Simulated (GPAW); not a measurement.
# KHfO3 (Pm-3m) in GPAW: notebook

The runs below take KHfO3 through relaxation of cell and atoms, with PBEsol.

All numbers are computed with GPAW 26.7.0; they aren't measurements. Logs are shortened: lines on timing, memory, paths and dates and some standing lists are left out, and cuts for length are marked. The log counts tension as positive stress, the text compression.

## (1) Starting point

The structure is cubic, space group Pm-3m (No. 221). The conventional cell has a = 4.178 Å, b = 4.178 Å, c = 4.178 Å, α = 90.00°, β = 90.00°, γ = 90.00°. Around Hf (site symmetry m-3m) lie 6 O at 2.09 Å. K (site symmetry m-3m) is surrounded by 12 O at 2.95 Å. O (site symmetry 4/mmm) has 2 Hf at 2.09 Å as nearest neighbours.

The cell comes from a database or a generator and needn't be the stable form of this composition.

## (2) Relaxation of cell and atoms, PBEsol

Input file run.py:

```python
from ase import Atoms
from ase.filters import FrechetCellFilter
from ase.io import write
from ase.optimize import BFGS
from gpaw import GPAW, PW, setup_paths

setup_paths.insert(0, '.')

atoms = Atoms(['Hf', 'K', 'O', 'O', 'O'],
              cell=[[4.177954, 0.0, 0.0],
                    [0.0, 4.177954, 0.0],
                    [0.0, 0.0, 4.177954]],
              scaled_positions=[[0.0, 0.0, 0.0],
                                [0.5, 0.5, 0.5],
                                [0.0, 0.0, 0.5],
                                [0.0, 0.5, 0.0],
                                [0.5, 0.0, 0.0]],
              pbc=True)

calc = GPAW(mode=PW(800),
            xc='PBEsol',
            kpts={'size': (6, 6, 6), 'gamma': True},
            occupations={'name': 'fermi-dirac', 'width': 0.05},
            nbands=35,
            convergence={'density': 1e-05, 'forces': 0.0001},
            maxiter=150,
            txt='gpaw.txt')
atoms.calc = calc
opt = BFGS(FrechetCellFilter(atoms), trajectory='relax.traj', logfile='-')
done = opt.run(fmax=0.02, steps=60)
calc.write('gs.gpw')
write('result.traj', atoms)
print('Converged:', done)
print('Cell:', atoms.cell.cellpar().round(4))
print('Volume:', round(atoms.get_volume(), 4))
print(atoms.get_scaled_positions().round(5))
```

Potentials or basis: PAW data sets generated in the run's folder for this functional, pw.

Started as:

```
$ gpaw-setup -f PBEsol Hf K O
$ OMP_NUM_THREADS=1 python run.py
```

gpaw.txt:

```text
__  _  _
 | _ |_)|_||  |
 |__||  | ||/\| - 26.7.0

Input parameters:
  mode=PW(ecut=800.0),
  convergence={'density': 1e-05, 'forces': 0.0001},
  kpts=MonkhorstPack(size=(6, 6, 6), gamma=True),
  maxiter=150,
  nbands=35,
  occupations=Occupations(name='fermi-dirac', width=0.05),
  xc=XC(name='PBEsol')

Diagonalizing LCAO Hamiltonian
Converting LCAO to pw mode
    .---------.
   /|         |
  / |         |
 *  |         |
 |  |  K      |
 |  .---------.
 O /         /
 |/         /
 Hf---O----*

Atoms  # Å, Bohr magnetons
|   | symbol |        x |        y |        z |    initial magnetic moments |
|---|--------|----------|----------|----------|-----------------------------|
| 0 |     Hf | 0.000000 | 0.000000 | 0.000000 | ( 0.0000,  0.0000,  0.0000) |
| 1 |      K | 2.088977 | 2.088977 | 2.088977 | ( 0.0000,  0.0000,  0.0000) |
| 2 |      O | 0.000000 | 0.000000 | 2.088977 | ( 0.0000,  0.0000,  0.0000) |
| 3 |      O | 0.000000 | 2.088977 | 0.000000 | ( 0.0000,  0.0000,  0.0000) |
| 4 |      O | 2.088977 | 0.000000 | 0.000000 | ( 0.0000,  0.0000,  0.0000) |

Unit cell  # Å
| periodic |        x |        y |        z |  lengths |    angles |
|----------|----------|----------|----------|----------|-----------|
|      yes | 4.177954 | 0.000000 | 0.000000 | 4.177954 | 90.000000 |
|      yes | 0.000000 | 4.177954 | 0.000000 | 4.177954 | 90.000000 |
|      yes | 0.000000 | 0.000000 | 4.177954 | 4.177954 | 90.000000 |

Number of symmetries: 48
Symmetry operations  # r_c * U_cc + t_c -> r_c
|    | kind |            matrix            |
|----|------|------------------------------|
|  0 |  E   |  1, 0, 0,  0, 1, 0,  0, 0, 1 |
|  1 |  σ   |  1, 0, 0,  0, 1, 0,  0, 0,-1 |
|  2 |  σ   |  1, 0, 0,  0, 0, 1,  0, 1, 0 |
|  3 |  C4  |  1, 0, 0,  0, 0, 1,  0,-1, 0 |
|  4 |  C4  |  1, 0, 0,  0, 0,-1,  0, 1, 0 |
|  5 |  σ   |  1, 0, 0,  0, 0,-1,  0,-1, 0 |
|  6 |  σ   |  1, 0, 0,  0,-1, 0,  0, 0, 1 |
|  7 |  C2  |  1, 0, 0,  0,-1, 0,  0, 0,-1 |
|  8 |  σ   |  0, 1, 0,  1, 0, 0,  0, 0, 1 |
|  9 |  C2  |  0, 1, 0,  1, 0, 0,  0, 0,-1 |
| 10 |  C3  |  0, 1, 0,  0, 0, 1,  1, 0, 0 |
| 11 |  S6  |  0, 1, 0,  0, 0, 1, -1, 0, 0 |
| 12 |  S6  |  0, 1, 0,  0, 0,-1,  1, 0, 0 |
| 13 |  C3  |  0, 1, 0,  0, 0,-1, -1, 0, 0 |
[... 259 lines left out ...]
Forces  # eV/Ang
|        x |        y |        z |
|----------|----------|----------|
|  0.00000 |  0.00000 |  0.00000 |  # Hf   0
|  0.00000 |  0.00000 |  0.00000 |  # K    1
| -0.00000 |  0.00000 | -0.00000 |  # O    2
|  0.00000 | -0.00000 |  0.00000 |  # O    3
| -0.00000 |  0.00000 |  0.00000 |  # O    4

Interpolating wave functions to new cell
    .---------.
   /|         |
  / |         |
 *  |         |
 |  |  K      |
 |  .---------.
 O O         /
 |/         /
 Hf---O----*

Atoms  # Å, Bohr magnetons
|   | symbol |         x |        y |        z |    initial magnetic moments |
|---|--------|-----------|----------|----------|-----------------------------|
| 0 |     Hf |  0.000000 | 0.000000 | 0.000000 | ( 0.0000,  0.0000,  0.0000) |
| 1 |      K |  2.087260 | 2.087260 | 2.087260 | ( 0.0000,  0.0000,  0.0000) |
| 2 |      O | -0.000000 | 0.000000 | 2.087260 | ( 0.0000,  0.0000,  0.0000) |
| 3 |      O |  0.000000 | 2.087260 | 0.000000 | ( 0.0000,  0.0000,  0.0000) |
| 4 |      O |  2.087260 | 0.000000 | 0.000000 | ( 0.0000,  0.0000,  0.0000) |

Unit cell  # Å
| periodic |        x |        y |        z |  lengths |    angles |
|----------|----------|----------|----------|----------|-----------|
|      yes | 4.174520 | 0.000000 | 0.000000 | 4.174520 | 90.000000 |
|      yes | 0.000000 | 4.174520 | 0.000000 | 4.174520 | 90.000000 |
|      yes | 0.000000 | 0.000000 | 4.174520 | 4.174520 | 90.000000 |

Number of symmetries: 48
Symmetry operations  # r_c * U_cc + t_c -> r_c
|    | kind |            matrix            |
|----|------|------------------------------|
|  0 |  E   |  1, 0, 0,  0, 1, 0,  0, 0, 1 |
|  1 |  σ   |  1, 0, 0,  0, 1, 0,  0, 0,-1 |
|  2 |  σ   |  1, 0, 0,  0, 0, 1,  0, 1, 0 |
|  3 |  C4  |  1, 0, 0,  0, 0, 1,  0,-1, 0 |
|  4 |  C4  |  1, 0, 0,  0, 0,-1,  0, 1, 0 |
|  5 |  σ   |  1, 0, 0,  0, 0,-1,  0,-1, 0 |
|  6 |  σ   |  1, 0, 0,  0,-1, 0,  0, 0, 1 |
|  7 |  C2  |  1, 0, 0,  0,-1, 0,  0, 0,-1 |
|  8 |  σ   |  0, 1, 0,  1, 0, 0,  0, 0, 1 |
|  9 |  C2  |  0, 1, 0,  1, 0, 0,  0, 0,-1 |
| 10 |  C3  |  0, 1, 0,  0, 0, 1,  1, 0, 0 |
| 11 |  S6  |  0, 1, 0,  0, 0, 1, -1, 0, 0 |
| 12 |  S6  |  0, 1, 0,  0, 0,-1,  1, 0, 0 |
| 13 |  C3  |  0, 1, 0,  0, 0,-1, -1, 0, 0 |
[... 256 lines left out ...]
Forces  # eV/Ang
|        x |        y |        z |
|----------|----------|----------|
| -0.00000 | -0.00000 | -0.00000 |  # Hf   0
|  0.00000 |  0.00000 |  0.00000 |  # K    1
|  0.00000 |  0.00000 |  0.00000 |  # O    2
|  0.00000 | -0.00000 |  0.00000 |  # O    3
|  0.00000 |  0.00000 |  0.00000 |  # O    4

Interpolating wave functions to new cell

              K
       O
         O
       Hf   O

Atoms  # Å, Bohr magnetons
|   | symbol |         x |         y |         z |    initial magnetic moments |
|---|--------|-----------|-----------|-----------|-----------------------------|
| 0 |     Hf | -0.000000 |  0.000000 |  0.000000 | ( 0.0000,  0.0000,  0.0000) |
| 1 |      K |  2.072923 |  2.072923 |  2.072923 | ( 0.0000,  0.0000,  0.0000) |
| 2 |      O | -0.000000 |  0.000000 |  2.072923 | ( 0.0000,  0.0000,  0.0000) |
| 3 |      O | -0.000000 |  2.072923 |  0.000000 | ( 0.0000,  0.0000,  0.0000) |
| 4 |      O |  2.072923 | -0.000000 | -0.000000 | ( 0.0000,  0.0000,  0.0000) |

Unit cell  # Å
| periodic |         x |         y |        z |  lengths |    angles |
|----------|-----------|-----------|----------|----------|-----------|
|      yes |  4.145847 | -0.000000 | 0.000000 | 4.145847 | 90.000000 |
|      yes | -0.000000 |  4.145847 | 0.000000 | 4.145847 | 90.000000 |
|      yes | -0.000000 |  0.000000 | 4.145847 | 4.145847 | 90.000000 |

Number of symmetries: 48
Symmetry operations  # r_c * U_cc + t_c -> r_c
|    | kind |            matrix            |
|----|------|------------------------------|
|  0 |  E   |  1, 0, 0,  0, 1, 0,  0, 0, 1 |
|  1 |  σ   |  1, 0, 0,  0, 1, 0,  0, 0,-1 |
|  2 |  σ   |  1, 0, 0,  0, 0, 1,  0, 1, 0 |
|  3 |  C4  |  1, 0, 0,  0, 0, 1,  0,-1, 0 |
|  4 |  C4  |  1, 0, 0,  0, 0,-1,  0, 1, 0 |
|  5 |  σ   |  1, 0, 0,  0, 0,-1,  0,-1, 0 |
|  6 |  σ   |  1, 0, 0,  0,-1, 0,  0, 0, 1 |
|  7 |  C2  |  1, 0, 0,  0,-1, 0,  0, 0,-1 |
|  8 |  σ   |  0, 1, 0,  1, 0, 0,  0, 0, 1 |
|  9 |  C2  |  0, 1, 0,  1, 0, 0,  0, 0,-1 |
| 10 |  C3  |  0, 1, 0,  0, 0, 1,  1, 0, 0 |
| 11 |  S6  |  0, 1, 0,  0, 0, 1, -1, 0, 0 |
| 12 |  S6  |  0, 1, 0,  0, 0,-1,  1, 0, 0 |
| 13 |  C3  |  0, 1, 0,  0, 0,-1, -1, 0, 0 |
[... 242 lines left out ...]
|         26 |        12.734 |     0.000 |
|         27 |        12.734 |     0.000 |
|        ... |               |           |
|         34 |        19.055 |     0.000 |

No gap
No difference between direct/indirect transitions

Stress tensor  # eV/Ang^3
|         x |         y |         z |
|-----------|-----------|-----------|
| -0.000621 |  0.000000 |  0.000000 |
|  0.000000 | -0.000621 |  0.000000 |
|  0.000000 |  0.000000 | -0.000621 |

Forces  # eV/Ang
|        x |        y |        z |
|----------|----------|----------|
|  0.00000 |  0.00000 |  0.00000 |  # Hf   0
| -0.00000 | -0.00000 | -0.00000 |  # K    1
|  0.00000 |  0.00000 |  0.00000 |  # O    2
|  0.00000 | -0.00000 |  0.00000 |  # O    3
|  0.00000 |  0.00000 |  0.00000 |  # O    4

# Writing to gs.gpw (mode='')
```

It took 2 min on 1 thread of Intel Xeon Platinum 8259CL at 2.50GHz (Skylake/Cascade Lake), shared host; peak memory 0.31 GiB.

What came out:

| Item | Value |
| --- | --- |
| Free energy | -38.2337 eV |
| Relaxed volume | 14.25 Å³/atom |
| Relaxed cell | a = 4.146 Å, b = 4.146 Å, c = 4.146 Å, α = 90.00°, β = 90.00°, γ = 90.00° |
| Space group after relaxing (to 0.05 Å) | Pm-3m (No. 221) |
| Energy gained by relaxing | 3.0 meV/atom |
| Ionic steps | 3 |
| Pressure after relaxing | 0.1 GPa |
| Band gap on the k mesh | none (metal or under the smearing width) |

Step by step:
```
step  energy change (eV)  largest force (eV/Å)  pressure (GPa)  volume (Å³)
   1              0.0000                0.0000           -3.16        72.93
   2             -0.0032                0.0000           -2.83        72.75
   3             -0.0149                0.0000            0.10        71.26
```

Final structure:
```xyz
5
Lattice="4.1458 0.0000 0.0000 0.0000 4.1458 0.0000 0.0000 0.0000 4.1458" Properties=species:S:1:pos:R:3 pbc="T T T"
Hf    0.0000    0.0000    0.0000
K     2.0729    2.0729    2.0729
O     0.0000    0.0000    2.0729
O     0.0000    2.0729    0.0000
O     2.0729    0.0000    0.0000
```

Caveat: the real-space grid changes only in steps as the cell moves; an odd number of electrons without spin polarisation forces a metal; a magnetic or distorted state may lie lower. Spin-orbit coupling is left out, which matters for the levels of Hf.

## (3) Relaxation of cell and atoms, PBEsol, target pressure 2 GPa, at which the enthalpy is minimised

Changes to run.py since step 2:

```diff
@@ -4,2 +4,3 @@
 from ase.optimize import BFGS
+from ase.units import GPa
 from gpaw import GPAW, PW, setup_paths
@@ -28,3 +29,3 @@
 atoms.calc = calc
-opt = BFGS(FrechetCellFilter(atoms), trajectory='relax.traj', logfile='-')
+opt = BFGS(FrechetCellFilter(atoms, scalar_pressure=2 * GPa), trajectory='relax.traj', logfile='-')
 done = opt.run(fmax=0.02, steps=60)
```

Potentials or basis: PAW data sets generated in the run's folder for this functional, pw.

Started as:

```
$ gpaw-setup -f PBEsol Hf K O
$ OMP_NUM_THREADS=1 python run.py
```

It took 2.1 min on 1 thread of Intel Xeon Platinum 8259CL at 2.50GHz (Skylake/Cascade Lake), shared host; peak memory 0.28 GiB.

It converged, with:

```
Free energy                                            : -38.2263 eV
Relaxed volume                                         : 14.06 Å³/atom
Relaxed cell                                           : a = 4.127 Å, b = 4.127 Å, c = 4.127 Å, α = 90.00°, β = 90.00°, γ = 90.00°
Space group after relaxing (to 0.05 Å)                 : Pm-3m (No. 221)
Energy change on relaxing (the enthalpy is what falls) : -1.5 meV/atom
Ionic steps                                            : 3
Pressure after relaxing                                : 2.2 GPa
Band gap on the k mesh                                 : none (metal or under the smearing width)
```

The path:
```csv
step,energy change (eV),largest force (eV/Å),pressure (GPa),volume (Å³)
1,0.0000,0.0000,-3.16,72.93
2,-0.0050,0.0000,-2.62,72.63
3,-0.0074,0.0000,2.22,70.28
```

Final structure:
```yaml
crystal:
  lattice:
    - [4.12673, 0.00000, 0.00000]
    - [0.00000, 4.12673, 0.00000]
    - [0.00000, 0.00000, 4.12673]
  atoms:
    - { symbol: Hf, position: [0.00000, 0.00000, 0.00000] }
    - { symbol: K, position: [0.50000, 0.50000, 0.50000] }
    - { symbol: O, position: [0.00000, 0.00000, 0.50000] }
    - { symbol: O, position: [0.00000, 0.50000, 0.00000] }
    - { symbol: O, position: [0.50000, 0.00000, 0.00000] }
```

Levels at points of the mesh, in eV from the Fermi level:
```csv
k point,band 18,band 19,band 20,band 21,band 22,band 23
"(0.00, 0.00, 0.00)",-0.06,-0.06,-0.06,4.58,4.58,4.58
"(0.50, 0.00, 0.00)",-0.98,-0.23,-0.23,4.82,6.91,6.91
"(0.50, 0.50, 0.00)",-0.96,-0.72,0.27,6.92,6.92,8.29
"(0.50, 0.50, 0.50)",0.30,0.30,0.30,8.45,8.45,8.45
```

Caveat: the real-space grid changes only in steps as the cell moves; an odd number of electrons without spin polarisation forces a metal; a magnetic or distorted state may lie lower. The run has no spin-orbit coupling, so splittings on Hf are missing.

## (4) Relaxation of cell and atoms, PBEsol, target pressure 5 GPa, at which the enthalpy is minimised

Changes to run.py since step 3:

```diff
@@ -29,3 +29,3 @@
 atoms.calc = calc
-opt = BFGS(FrechetCellFilter(atoms, scalar_pressure=2 * GPa), trajectory='relax.traj', logfile='-')
+opt = BFGS(FrechetCellFilter(atoms, scalar_pressure=5 * GPa), trajectory='relax.traj', logfile='-')
 done = opt.run(fmax=0.02, steps=60)
```

Started as:

```
$ gpaw-setup -f PBEsol Hf K O
$ OMP_NUM_THREADS=1 python run.py
```

It took 2.9 min on 1 thread of Intel Xeon Platinum 8259CL at 2.50GHz (Skylake/Cascade Lake), shared host; peak memory 0.32 GiB.

Results (log left out):

```yaml
Free_energy: -38.1991 eV
Relaxed_volume: 13.82 Å³/atom
Relaxed_cell: a = 4.103 Å, b = 4.103 Å, c = 4.103 Å, α = 90.00°, β = 90.00°, γ = 90.00°
Space_group_after_relaxing_to_0.05_Å: Pm-3m (No. 221)
Energy_change_on_relaxing_the_enthalpy_is_what_falls: +4.0 meV/atom
Ionic_steps: 4
Pressure_after_relaxing: 5.0 GPa
Band_gap_on_the_k_mesh: none (metal or under the smearing width)
```

The path:
```
step  energy change (eV)  largest force (eV/Å)  pressure (GPa)  volume (Å³)
   1              0.0000                0.0000           -3.16        72.93
   2             -0.0075                0.0000           -2.30        72.46
   3              0.0275                0.0000            5.52        68.87
   4              0.0201                0.0000            4.97        69.10
```

Final structure:
```
Hf K O
1.0
     4.10350    0.00000    0.00000
     0.00000    4.10350    0.00000
     0.00000    0.00000    4.10350
Hf K O
1 1 3
Direct
  0.00000 0.00000 0.00000
  0.50000 0.50000 0.50000
  0.00000 0.00000 0.50000
  0.00000 0.50000 0.00000
  0.50000 0.00000 0.00000
```

Levels at points of the mesh, in eV from the Fermi level:
| k point | band 18 | band 19 | band 20 | band 21 | band 22 | band 23 |
| --- | --- | --- | --- | --- | --- | --- |
| (0.00, 0.00, 0.00) | -0.03 | -0.03 | -0.03 | 4.62 | 4.62 | 4.62 |
| (0.50, 0.00, 0.00) | -1.01 | -0.21 | -0.21 | 4.88 | 7.02 | 7.02 |
| (0.50, 0.50, 0.00) | -0.98 | -0.67 | 0.27 | 7.04 | 7.04 | 8.43 |
| (0.50, 0.50, 0.50) | 0.31 | 0.31 | 0.31 | 8.61 | 8.61 | 8.61 |

Caveat: the real-space grid changes only in steps as the cell moves; an odd number of electrons without spin polarisation forces a metal; a magnetic or distorted state may lie lower. Spin-orbit coupling is left out, which matters for the levels of Hf.

## (5) Relaxation of cell and atoms, PBEsol, target pressure 10 GPa, at which the enthalpy is minimised

Changes to run.py since step 4:

```diff
@@ -29,3 +29,3 @@
 atoms.calc = calc
-opt = BFGS(FrechetCellFilter(atoms, scalar_pressure=5 * GPa), trajectory='relax.traj', logfile='-')
+opt = BFGS(FrechetCellFilter(atoms, scalar_pressure=10 * GPa), trajectory='relax.traj', logfile='-')
 done = opt.run(fmax=0.02, steps=60)
```

Started as:

```
$ gpaw-setup -f PBEsol Hf K O
$ OMP_NUM_THREADS=1 python run.py
```

Wall time 2.9 min (1 thread of Intel Xeon Platinum 8259CL at 2.50GHz (Skylake/Cascade Lake), shared host); peak memory 0.31 GiB.

Results (log left out):

```
Free energy                                            : -38.1101 eV
Relaxed volume                                         : 13.44 Å³/atom
Relaxed cell                                           : a = 4.066 Å, b = 4.066 Å, c = 4.066 Å, α = 90.00°, β = 90.00°, γ = 90.00°
Space group after relaxing (to 0.05 Å)                 : Pm-3m (No. 221)
Energy change on relaxing (the enthalpy is what falls) : +22.0 meV/atom
Ionic steps                                            : 4
Pressure after relaxing                                : 9.9 GPa
Band gap on the k mesh                                 : none (metal or under the smearing width)
```

Step by step:
```csv
step,energy change (eV),largest force (eV/Å),pressure (GPa),volume (Å³)
1,0.0000,0.0000,-3.16,72.93
2,-0.0108,0.0000,-1.76,72.18
3,0.1406,0.0000,11.21,66.74
4,0.1099,0.0000,9.92,67.20
```

Final structure:
```cif
data_structure
_symmetry_space_group_name_H-M 'P 1'
_symmetry_Int_Tables_number 1
_cell_length_a 4.0656
_cell_length_b 4.0656
_cell_length_c 4.0656
_cell_angle_alpha 90.000
_cell_angle_beta 90.000
_cell_angle_gamma 90.000
_cell_volume 67.20
loop_
_atom_site_label
_atom_site_type_symbol
_atom_site_fract_x
_atom_site_fract_y
_atom_site_fract_z
_atom_site_occupancy
Hf1 Hf 0.00000 0.00000 0.00000 1
K1 K 0.50000 0.50000 0.50000 1
O1 O 0.00000 0.00000 0.50000 1
O2 O 0.00000 0.50000 0.00000 1
O3 O 0.50000 0.00000 0.00000 1
```

Levels at points of the mesh, in eV from the Fermi level:
| k point | band 16 | band 17 | band 18 | band 19 | band 20 | band 21 | band 22 | band 23 | band 24 | band 25 |
| --- | --- | --- | --- | --- | --- | --- | --- | --- | --- | --- |
| (0.00, 0.00, 0.00) | -0.64 | -0.64 | 0.00 | 0.00 | 0.00 | 4.69 | 4.69 | 4.69 | 6.57 | 8.12 |
| (0.50, 0.00, 0.00) | -1.48 | -1.48 | -1.06 | -0.17 | -0.17 | 4.97 | 7.21 | 7.21 | 8.99 | 9.35 |
| (0.50, 0.50, 0.00) | -1.93 | -1.00 | -1.00 | -0.60 | 0.28 | 7.23 | 7.23 | 8.67 | 9.39 | 10.41 |
| (0.50, 0.50, 0.50) | -3.02 | -3.02 | 0.31 | 0.31 | 0.31 | 8.87 | 8.87 | 8.87 | 9.18 | 9.18 |

Caveat: the real-space grid changes only in steps as the cell moves; an odd number of electrons without spin polarisation forces a metal; a magnetic or distorted state may lie lower. Spin-orbit coupling is left out, which matters for the levels of Hf.

## (6) Summary

| cell | target pressure | gap on the mesh (eV) | pressure (GPa) |
| --- | --- | --- | --- |
| relaxed | - | none | 0.1 |
| relaxed to 2 GPa | 2 GPa | none | 2.2 |
| relaxed to 5 GPa | 5 GPa | none | 5.0 |
| relaxed to 10 GPa | 10 GPa | none | 9.9 |

Alike in all rows: task relaxation of cell and atoms; level PBEsol; potentials or basis PAW data sets generated in the run's folder for this functional, pw; no spin polarisation; k mesh 6 × 6 × 6; cutoff (eV) 800; smearing fermi-dirac 0.05 eV.

Caveats: the real-space grid changes only in steps as the cell moves; an odd number of electrons without spin polarisation forces a metal; a magnetic or distorted state may lie lower.

Absolute energies hang on the potentials; compare differences alone.
